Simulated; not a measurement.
**Sb4C3: one candidate of a structure search**

Where does this trial cell of Sb4C3 go when cell and atoms are let free?

Program: an electronic-structure code. Level of theory: DFT PBE, scalar-relativistic, plane waves, PAW. These are calculated values, not measurements.

### 1 The starting structure

The structure is trigonal, space group P-3m1 (No. 164). The conventional cell has a = 3.434 Å, b = 3.434 Å, c = 13.551 Å, α = 90.00°, β = 90.00°, γ = 120.00°. Sb (site symmetry 3m) has 6 C at 2.62 to 2.64 Å as nearest neighbours. Sb (site symmetry 3m) is surrounded by 3 C at 2.57 Å. C (site symmetry 3m) is surrounded by 6 Sb at 2.57 to 2.62 Å. Around C (site symmetry -3m) lie 6 Sb at 2.64 Å.

Coordinates:

```
Sb C
1.0
     3.43414    0.00000    0.00000
    -1.71707    2.97405    0.00000
     0.00000    0.00000   13.55058
Sb C
4 3
Direct
  0.33333 0.66667 0.37138
  0.66667 0.33333 0.62862
  0.66667 0.33333 0.87527
  0.33333 0.66667 0.12473
  0.00000 0.00000 0.24493
  0.00000 0.00000 0.75507
  0.00000 0.00000 0.50000
```

Recipe of the guess: species swapped into a database cell of Nb3S4 (P-3m1, No. 164), with C on the Nb sites and Sb on the S sites. The dimensions are guesses.

### 2 A first look at the guess

File input.yaml:

```yaml
crystal:
  lattice:
    - [3.43414222, 0.0, 0.0]
    - [-1.71707111, 2.9740544, 0.0]
    - [0.0, 0.0, 13.55058461]
  atoms:
    - { symbol: Sb, position: [0.33333333, 0.66666667, 0.3713778] }
    - { symbol: Sb, position: [0.66666667, 0.33333333, 0.6286222] }
    - { symbol: Sb, position: [0.66666667, 0.33333333, 0.87526989] }
    - { symbol: Sb, position: [0.33333333, 0.66666667, 0.12473011] }
    - { symbol: C, position: [0.0, 0.0, 0.24493176] }
    - { symbol: C, position: [0.0, 0.0, 0.75506824] }
    - { symbol: C, position: [0.0, 0.0, 0.5] }
basis:
  ecutwfc: 420
kpoints:
  mp_grid: { grid: [6, 6, 2] }
hamiltonian:
  xc: pbe
scf:
  occupations: { method: gaussian, width: 0.1 }
  lower_state_search: "off"
output:
  forces: true
  stress: true
  eigenvalues: true
```

The run is started by

```console
> dft run input.yaml --threads 1 --pin off --max-ram 2048MiB --backend cpu --events-out ev --progress --plain --runs-dir out
```

The log of the run, shortened:

```text
Warning: RAYON_NUM_THREADS=1 ignored (pool sized by the plan → 1); use --threads N
[...]
Pseudopotentials: kind: paw
Pseudopotential: Sb, paw, valence charge 15, recommended cutoff 420 eV (normal), Sb.paw
Pseudopotential: C, paw, valence charge 4, recommended cutoff 420 eV (normal), C.paw
Functional definition: PBE
[...]
Crystal: 7 atoms, lattice volume = 138.397 Å³
Basis set: ecut = 420 eV, 2697 PW (Γ), exchange–correlation on 48×48×192 points (8 copies of the dense FFT grid, shifted against one another)
Bands: 44, of which v1, the nominal top of the filled ones, is band 36 counted from 1 (35 counted from 0)
Symmetry: 12 space group operations
Space group: P-3m1 (ITA 164), of the structure as read, at distance tolerance 5.2e-5 Å
[...]
E sigma→0 (E₀):  -26679.414482 eV
Entropy (-TS):   -0.012547 eV (-1.792 meV/atom)
Fermi energy:    10.055729 eV
[...]
--- Forces (eV/Å), atoms counted from 1 ---
  atom   1  Sb     0.00000000     0.00000000     0.70404887
  atom   2  Sb     0.00000000     0.00000000    -0.70404887
  atom   3  Sb     0.00000000    -0.00000000    -1.90839555
  atom   4  Sb     0.00000000     0.00000000     1.90839555
  atom   5  C      0.00000000     0.00000000    -0.99289049
  atom   6  C      0.00000000     0.00000000     0.99289049
  atom   7  C      0.00000000     0.00000000     0.00000000
[...]
--- Stress (GPa, compression-positive) ---
       -6.164655      -0.000000       0.000000
       -0.000000      -6.164655       0.000000
        0.000000       0.000000     -18.574284
  P = ⅓ Tr σ = -10.3012 GPa (-103.012 kbar)
--- Band table (eV; the first three rows and the last of 14) ---
[...]
```

It took 4.8 s on 1 thread of Intel Xeon Platinum 8375C at 2.90GHz (Ice Lake), shared host; peak memory 0.64 GiB.

From the probe: pressure -10.3 GPa, largest force 1.91 eV/Å, gap on this mesh none (metal). A guess like this is first relaxed loosely on the coarse mesh.

(Continued in part 2 of 3.)
